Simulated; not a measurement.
# TiSi2: element swaps in one structure

The structure type of TiSi2 is kept and its elements are changed: Si → Sn. Wanted are volume, gap and formation energy of each.

Program: an electronic-structure code. Level of theory: DFT PBE, scalar-relativistic, plane waves, PAW. These are calculated values, not measurements.

1 further run of the same task is left out (set aside as unsound or not needed).

## (1) The system as given

It takes space group Cmcm (No. 63, orthorhombic). The conventional cell has a = 3.548 Å, b = 13.561 Å, c = 3.579 Å, α = 90.00°, β = 90.00°, γ = 90.00°. Around Ti (site symmetry m2m) lie 10 Si at 2.59 to 2.83 Å. Si (site symmetry m2m) is surrounded by 2 Si at 2.40 Å and 6 Ti at 2.59 to 2.83 Å. Si (site symmetry m2m) has 4 Si at 2.52 Å and 4 Ti at 2.67 to 2.68 Å as nearest neighbours.

As a file:

```xyz
6
Lattice="1.7738 -6.7803 0.0000 1.7738 6.7803 0.0000 0.0000 0.0000 3.5792" Properties=species:S:1:pos:R:3 pbc="T T T"
Ti    1.7738   -5.3811    2.6844
Ti    1.7738    5.3811    0.8948
Si    1.7738   -0.8021    2.6844
Si    1.7738    0.8021    0.8948
Si    1.7738    3.3925    2.6844
Si    1.7738   -3.3925    0.8948
```

It goes back to an entry of the Materials Project, which need not be the stable form.

This cell was relaxed beforehand with the same method: volume 14.35 Å³/atom, gap on the mesh none (metal).

## (2) Swap Si → Sn

The start of TiSn2: fractional positions of relaxed TiSi2, cell scaled by 1.097, a guess from tabulated radii.

## (3) Quick check of gap, pressure and forces (TiSn2)

input.yaml

```yaml
crystal:
  lattice:
    - [1.9456581798, -7.4372535657, 0.0]
    - [1.9456581798, 7.4372535657, 0.0]
    - [0.0, 0.0, 3.9259935807]
  atoms:
    - { symbol: Ti, position: [0.896818948, 0.103181052, 0.75] }
    - { symbol: Ti, position: [0.103181052, 0.896818948, 0.25] }
    - { symbol: Sn, position: [0.5591475244, 0.4408524756, 0.75] }
    - { symbol: Sn, position: [0.4408524756, 0.5591475244, 0.25] }
    - { symbol: Sn, position: [0.2498281361, 0.7501718639, 0.75] }
    - { symbol: Sn, position: [0.7501718639, 0.2498281361, 0.25] }
basis:
  ecutwfc: 420
kpoints:
  mp_grid: { grid: [6, 6, 6] }
hamiltonian:
  xc: pbe
scf:
  occupations: { method: gaussian, width: 0.1 }
output:
  forces: true
  stress: true
  eigenvalues: true
```

The run is started by

```
$ dft run input.yaml --threads 1 --pin off --max-ram 2560MiB --backend cpu --events-out ev --progress --plain --runs-dir out
```

The program printed, shortened:

```text
Warning: RAYON_NUM_THREADS=1 ignored (pool sized by the plan → 1); use --threads N
[...]
Pseudopotentials: kind: paw
Pseudopotential: Ti, paw, valence charge 12, recommended cutoff 420 eV (normal), Ti.paw
Pseudopotential: Sn, paw, valence charge 14, recommended cutoff 420 eV (normal), Sn.paw
Functional definition: PBE
[...]
Crystal: 6 atoms, lattice volume = 113.621 Å³
Basis set: ecut = 420 eV, 2259 PW (Γ), exchange–correlation on 108×108×54 points (8 copies of the dense FFT grid, shifted against one another)
Bands: 48, of which v1, the nominal top of the filled ones, is band 40 counted from 1 (39 counted from 0)
Symmetry: 8 space group operations
Space group: Cmcm (ITA 63), of the structure as read, at distance tolerance 4.8e-5 Å
[...]
SCF converged after 7 iterations
Free energy (F): -29095.994039 eV
[...]
E sigma→0 (E₀):  -29095.987835 eV
Entropy (-TS):   -0.012408 eV (-2.068 meV/atom)
Fermi energy:    15.713246 eV
[...]
--- Forces (eV/Å), atoms counted from 1 ---
  atom   1  Ti     0.00000000     0.00503452     0.00000000
  atom   2  Ti    -0.00000000    -0.00503452    -0.00000000
  atom   3  Sn    -0.00000000    -2.22957009     0.00000000
  atom   4  Sn     0.00000000     2.22957009    -0.00000000
  atom   5  Sn     0.00000000     0.02738658    -0.00000000
  atom   6  Sn    -0.00000000    -0.02738658     0.00000000
[...]
--- Stress (GPa, compression-positive) ---
       14.422241      -0.000000       0.000000
       -0.000000      13.557440      -0.000000
        0.000000      -0.000000      22.377232
  P = ⅓ Tr σ = 16.7856 GPa (167.856 kbar)
--- Band table (eV; the first three rows and the last of 52) ---
[...]
```

It took 16 s on 1 thread of Arm Neoverse V2, shared host; peak memory 0.52 GiB.

The probe gives pressure 16.8 GPa, largest force 2.23 eV/Å, gap on this mesh none (metal). Stress or forces are large, so a loose relaxation on a coarse mesh comes first.

(Part 1 of 3 ends here.)
